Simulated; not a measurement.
# CH9GaSeSi2Te: one molecule under many settings

Aim: run CH9GaSeSi2Te under a spread of inputs, and see what each costs and gives.

The runs use an electronic-structure code, Gaussian basis; the settings change from run to run.

2 further runs of the same task are left out: 2 for a known fault of the program.

**1. The geometry**

The structure was relaxed beforehand with PBE0-D4 in a triple-zeta def2 set. Te takes a core potential in def2 sets; no spin-orbit term is included.

SMILES `C[SiH2][Se][SiH]([GaH2])[TeH]`, 15 atoms, charge 0, spin multiplicity 1.

Atoms are counted from 1 here; the program's logs count them from 0.

Bond lengths: C1–Si2 1.862 Å, C1–H7 1.092 Å, C1–H8 1.094 Å, C1–H9 1.092 Å, Si2–Se3 2.293 Å, Si2–H10 1.485 Å, Si2–H11 1.486 Å, Se3–Si4 2.263 Å, Si4–Ga5 2.371 Å, Si4–Te6 2.624 Å, Si4–H12 1.487 Å, Ga5–H13 1.561 Å, Ga5–H14 1.562 Å, Te6–H15 1.657 Å. Angles: Si2–C1–H7 110.8°, Si2–C1–H8 109.8°, Si2–C1–H9 110.7°, H7–C1–H8 107.9°, H7–C1–H9 108.9°, H8–C1–H9 108.5°, C1–Si2–Se3 112.5°, C1–Si2–H10 111.2°, C1–Si2–H11 110.9°, Se3–Si2–H10 108.7°, Se3–Si2–H11 103.6°, H10–Si2–H11 109.6°, Si2–Se3–Si4 96.1°, Se3–Si4–Ga5 131.8°, Se3–Si4–Te6 113.4°, Se3–Si4–H12 107.0°, Ga5–Si4–Te6 71.6°, Ga5–Si4–H12 119.7° and more.

**2. r2SCANh/def2-TZVPP**

in.yaml reads:

```yaml
crystal:
  periodic: [false, false, false]
  atoms:
    - {symbol: C, position_ang: [-0.526777, -2.020106, -0.146669]}
    - {symbol: Si, position_ang: [1.233782, -1.491749, -0.446806]}
    - {symbol: Se, position_ang: [2.060556, -0.185140, 1.247008]}
    - {symbol: Si, position_ang: [0.947206, 1.697180, 0.666379]}
    - {symbol: Ga, position_ang: [-0.762635, 2.094162, -0.928129]}
    - {symbol: Te, position_ang: [-1.323920, 1.998979, 1.945031]}
    - {symbol: H, position_ang: [-1.200784, -1.162192, -0.181119]}
    - {symbol: H, position_ang: [-0.840034, -2.725601, -0.921560]}
    - {symbol: H, position_ang: [-0.622816, -2.507284, 0.825629]}
    - {symbol: H, position_ang: [1.360204, -0.749302, -1.726629]}
    - {symbol: H, position_ang: [2.144498, -2.665946, -0.459788]}
    - {symbol: H, position_ang: [1.705523, 2.844185, 1.232971]}
    - {symbol: H, position_ang: [-1.555022, 0.885605, -1.517926]}
    - {symbol: H, position_ang: [-0.939823, 3.593277, -1.330425]}
    - {symbol: H, position_ang: [-1.679959, 0.393923, 1.742034]}
basis:
  gaussian: {orbitals: def2-TZVPP}
hamiltonian: {xc: {name: r2SCANh}}
```

Started as:

```
dft run in.yaml --threads 4 --pin off --events-out ev --progress --plain --max-ram 66560MiB --backend cuda --devices 0, --max-vram 37GiB
```

The log of the run:

```text
Functional definition: r2SCANh
  name "r2SCANh"
  cite "Bursch, Neugebauer, Ehlert & Grimme, J. Chem. Phys. 156, 134105 (2022) doi:10.1063/5.0086040"
  cite "Furness, Kaplan, Ning, Perdew & Sun, J. Phys. Chem. Lett. 11, 8208 (2020) doi:10.1021/acs.jpclett.0c02405"
  cite "Furness, Kaplan, Ning, Perdew & Sun, J. Phys. Chem. Lett. 11, 9248 (2020) doi:10.1021/acs.jpclett.0c03077"
  parent r2scan
  parameter a = 0.1
  parameter k0 = 0.174
  parameter k1 = 0.065
  parameter a1 = 4.9479
  exchange = (1 - a)*r2scan_x(k0 = k0, k1 = k1, a1 = a1) + a*exact_x
  correlation = r2scan_c
2457 factors; their error is unknown
mean field evaluation 1: about -141955.8972 eV, gradient 5.6e1 eV
mean field evaluation 2: about -141951.5830 eV, gradient 6.7e1 eV
mean field evaluation 4: about -141962.4939 eV, gradient 4.7e0 eV
mean field evaluation 8: about -141962.7285 eV, gradient 5.0e-1 eV
mean field evaluation 16: about -141962.7287 eV, gradient 1.1e-4 eV
mean field -141962.72870762 eV, -5217.0340542113 hartree, gradient 3.3e-5 eV, S^2 0.000000; 0 other end points of the search recorded, 0 dependent functions left out
reference -141962.72872309 eV, -5217.0340547798 hartree; 66, 66 occupied and 321, 321 virtual orbitals, 2457 factors
Total energy: -141962.72872309 eV, -5217.0340547798 hartree
```

Wall time 3.9 s (1 × H100 (card shared with other runs) with 4 threads of AMD EPYC 7R13, shared host).

**3. r2SCAN0/def2-TZVPD**

in.yaml, as its differences from that of step 2:

```diff
@@ -19,3 +19,3 @@
 basis:
-  gaussian: {orbitals: def2-TZVPP}
-hamiltonian: {xc: {name: r2SCANh}}
+  gaussian: {orbitals: def2-TZVPD}
+hamiltonian: {xc: {name: r2SCAN0}}
```

Launched as before.

The log of the run:

```text
Functional definition: r2SCAN0
  name "r2SCAN0"
  cite "Bursch, Neugebauer, Ehlert & Grimme, J. Chem. Phys. 156, 134105 (2022) doi:10.1063/5.0086040"
  cite "Furness, Kaplan, Ning, Perdew & Sun, J. Phys. Chem. Lett. 11, 8208 (2020) doi:10.1021/acs.jpclett.0c02405"
  cite "Furness, Kaplan, Ning, Perdew & Sun, J. Phys. Chem. Lett. 11, 9248 (2020) doi:10.1021/acs.jpclett.0c03077"
  parent r2scan
  parameter a = 0.25
  parameter k0 = 0.174
  parameter k1 = 0.065
  parameter a1 = 4.9479
  exchange = (1 - a)*r2scan_x(k0 = k0, k1 = k1, a1 = a1) + a*exact_x
  correlation = r2scan_c
2579 factors; their error is unknown
mean field evaluation 1: about -141955.9985 eV, gradient 4.8e1 eV
mean field evaluation 2: about -141954.9850 eV, gradient 5.0e1 eV
mean field evaluation 4: about -141960.9406 eV, gradient 2.8e0 eV
mean field evaluation 8: about -141960.9573 eV, gradient 5.8e-2 eV
mean field evaluation 16: about -141961.5534 eV, gradient 3.4e-4 eV
mean field -141961.55337429 eV, -5216.9908615081 hartree, gradient 2.5e-5 eV, S^2 0.000000; 0 other end points of the search recorded, 0 dependent functions left out
reference -141961.55339353 eV, -5216.9908622153 hartree; 66, 66 occupied and 308, 308 virtual orbitals, 2579 factors
Total energy: -141961.55339353 eV, -5216.9908622153 hartree
```

It took 4.8 s on 1 × H100 (card shared with other runs) with 4 threads of AMD EPYC 7R13, shared host.

**4. RPBE/STO-3G**

This run has a point charge of 2.00 e beside it, D3(BJ) dispersion, high accuracy.

in.yaml, as its differences from that of step 3:

```diff
@@ -19,3 +19,5 @@
 basis:
-  gaussian: {orbitals: def2-TZVPD}
-hamiltonian: {xc: {name: r2SCAN0}}
+  gaussian: {orbitals: STO-3G, point_charges: [{charge: 2.00, position_ang: [5.787, -0.454, 0.535]}]}
+hamiltonian: {xc: {name: RPBE}, dispersion: d3bj}
+accuracy: high
+output: {forces: true}
```

Started as:

```
dft run in.yaml --threads 4 --pin off --events-out ev --progress --plain --max-ram 66560MiB --backend cpu
```

The log of the run:

```text
Functional definition: RPBE
  name "RPBE"
  cite "Hammer, Hansen & Nørskov, Phys. Rev. B 59, 7413 (1999) doi:10.1103/PhysRevB.59.7413"
  cite "Perdew, Burke & Ernzerhof, Phys. Rev. Lett. 77, 3865 (1996) doi:10.1103/PhysRevLett.77.3865"
  parameter kappa = 0.804
  parameter beta = 0.06672455060314922
  exchange = rpbe_x(kappa = kappa, mu = beta*pi^2/3)
  correlation = pbe_c(beta = beta)
1665 factors; integrals over basis functions are off by at most 6.7e-8 eV
mean field evaluation 1: about -310032.9283 eV, gradient 3.1e2 eV
mean field evaluation 2: about -310806.0227 eV, gradient 1.3e2 eV
mean field evaluation 4: about -311147.0480 eV, gradient 1.2e2 eV
mean field evaluation 8: about -311324.4568 eV, gradient 3.9e1 eV
mean field evaluation 16: about -311333.6032 eV, gradient 1.4e-1 eV
mean field evaluation 32: about -311266.8858 eV, gradient 1.3e2 eV
mean field evaluation 64: about -311333.0174 eV, gradient 7.3e0 eV
mean field -311333.60182006 eV, -11441.2988373925 hartree, gradient 2.5e-8 eV, S^2 0.000000; 4 other end points of the search recorded, 0 dependent functions left out
the calculation of the forces begins
reference -311333.60182330 eV, -11441.2988375114 hartree; 80, 80 occupied and 15, 15 virtual orbitals, 1665 factors
Total energy: -311337.22620062 eV, -11441.4320309212 hartree
Atom 0 at    -0.526777    -2.020106    -0.146669 Å, force     0.315001     0.121113     0.012825 eV/Å
Atom 1 at     1.233782    -1.491749    -0.446806 Å, force     0.195533    -0.191117    -0.256159 eV/Å
Atom 2 at     2.060556    -0.185140     1.247008 Å, force     1.020660    -0.438424    -0.615323 eV/Å
Atom 3 at     0.947206     1.697180     0.666379 Å, force    -2.394646     1.365980    -1.054182 eV/Å
Atom 4 at    -0.762635     2.094162    -0.928129 Å, force    -0.144966     0.054357     0.734606 eV/Å
Atom 5 at    -1.323920     1.998979     1.945031 Å, force     0.414329     0.310312    -1.664377 eV/Å
Atom 6 at    -1.200784    -1.162192    -0.181119 Å, force    -0.304737     0.363958    -0.008899 eV/Å
Atom 7 at    -0.840034    -2.725601    -0.921560 Å, force    -0.115965    -0.288913    -0.308361 eV/Å
Atom 8 at    -0.622816    -2.507284     0.825629 Å, force    -0.097124    -0.222949     0.414520 eV/Å
Atom 9 at     1.360204    -0.749302    -1.726629 Å, force     0.130701    -0.243298     0.528342 eV/Å
Atom 10 at     2.144498    -2.665946    -0.459788 Å, force    -0.235870     0.538881    -0.064082 eV/Å
Atom 11 at     1.705523     2.844185     1.232971 Å, force     0.029259    -0.549381    -0.192386 eV/Å
Atom 12 at    -1.555022     0.885605    -1.517926 Å, force     1.483181     2.350394     1.304685 eV/Å
Atom 13 at    -0.939823     3.593277    -1.330425 Å, force     0.255001    -2.876063     0.882245 eV/Å
Atom 14 at    -1.679959     0.393923     1.742034 Å, force    -0.072030    -0.331777     0.081204 eV/Å
Dipole moment:    -0.717076    -0.137818    -0.057712 e Å
```

Run time: 9.1 s. Hardware: 4 threads of AMD EPYC 7R13, shared host.

Largest force 3.070 eV/Å, dipole 3.52 D.

**5. wB97X/def2-mTZVP**

Set apart from the defaults: atoms shaken by 0.03 Å.

in.yaml reads:

```yaml
crystal:
  periodic: [false, false, false]
  atoms:
    - {symbol: C, position_ang: [-0.508035, -1.995507, -0.180390]}
    - {symbol: Si, position_ang: [1.228854, -1.466842, -0.476982]}
    - {symbol: Se, position_ang: [2.054429, -0.194234, 1.232081]}
    - {symbol: Si, position_ang: [0.976539, 1.740635, 0.684085]}
    - {symbol: Ga, position_ang: [-0.751169, 2.088363, -0.916023]}
    - {symbol: Te, position_ang: [-1.322798, 1.955120, 1.956100]}
    - {symbol: H, position_ang: [-1.204885, -1.136634, -0.190026]}
    - {symbol: H, position_ang: [-0.832245, -2.780507, -0.915155]}
    - {symbol: H, position_ang: [-0.640356, -2.503700, 0.834132]}
    - {symbol: H, position_ang: [1.393385, -0.745601, -1.742139]}
    - {symbol: H, position_ang: [2.149227, -2.687085, -0.407361]}
    - {symbol: H, position_ang: [1.705721, 2.872461, 1.217361]}
    - {symbol: H, position_ang: [-1.551003, 0.856277, -1.517989]}
    - {symbol: H, position_ang: [-0.892892, 3.606979, -1.298805]}
    - {symbol: H, position_ang: [-1.667261, 0.405177, 1.762644]}
basis:
  gaussian: {orbitals: def2-mTZVP}
hamiltonian: {xc: {name: wB97X}}
```

Same command.

The log of the run:

```text
Functional definition: wB97X
  name "wB97X"
  cite "Chai & Head-Gordon, J. Chem. Phys. 128, 084106 (2008) doi:10.1063/1.2834918"
  cite "Becke, J. Chem. Phys. 107, 8554 (1997) doi:10.1063/1.475007"
  parameter omega = 0.3/bohr
  parameter cx = 0.157706
  parameter cx1 = 0.726479
  parameter cx2 = 1.04760
  parameter cx3 = -5.70635
  parameter cx4 = 13.2794
  parameter css1 = -4.33879
  parameter css2 = 18.2308
  parameter css3 = -31.7430
  parameter css4 = 17.2901
  parameter cos1 = 2.37031
  parameter cos2 = -11.3995
  parameter cos3 = 6.58405
  parameter cos4 = -3.78132
  # The coefficients of nought are those of the uniform gas.
  exchange = spin_sum(e_x_unif_sr(omega)*poly(b97_u_x, 1 - cx, cx1, cx2, cx3, cx4)) + cx*exact_x_sr(omega)
      + exact_x_lr(omega)
  correlation = spin_sum(e_c_pw_same_spin*poly(b97_u_same, 1, css1, css2, css3, css4))
      + integral(e_c_pw_opposite_spin*poly(b97_u_opposite, 1, cos1, cos2, cos3, cos4))
1939 factors; integrals over basis functions are off by at most 1.1e-3 eV
587 factors; integrals over basis functions are off by at most 6.8e-6 eV
mean field evaluation 1: about -141961.5459 eV, gradient 3.9e1 eV
mean field evaluation 2: about -141963.0899 eV, gradient 3.3e1 eV
mean field evaluation 4: about -141964.7485 eV, gradient 2.2e0 eV
mean field evaluation 8: about -141964.8253 eV, gradient 1.3e-1 eV
mean field evaluation 16: about -141964.8254 eV, gradient 2.6e-4 eV
mean field -141964.82537340 eV, -5217.1111052577 hartree, gradient 8.4e-5 eV, S^2 0.000000; 0 other end points of the search recorded, 0 dependent functions left out
reference -141964.82532677 eV, -5217.1111035442 hartree; 66, 66 occupied and 132, 132 virtual orbitals, 1939 factors
Total energy: -141964.82532677 eV, -5217.1111035442 hartree
```

Wall time 11 s (4 threads of AMD EPYC 7R13, shared host); peak memory 1.1 GiB.

(Part 1 of 2 ends here.)
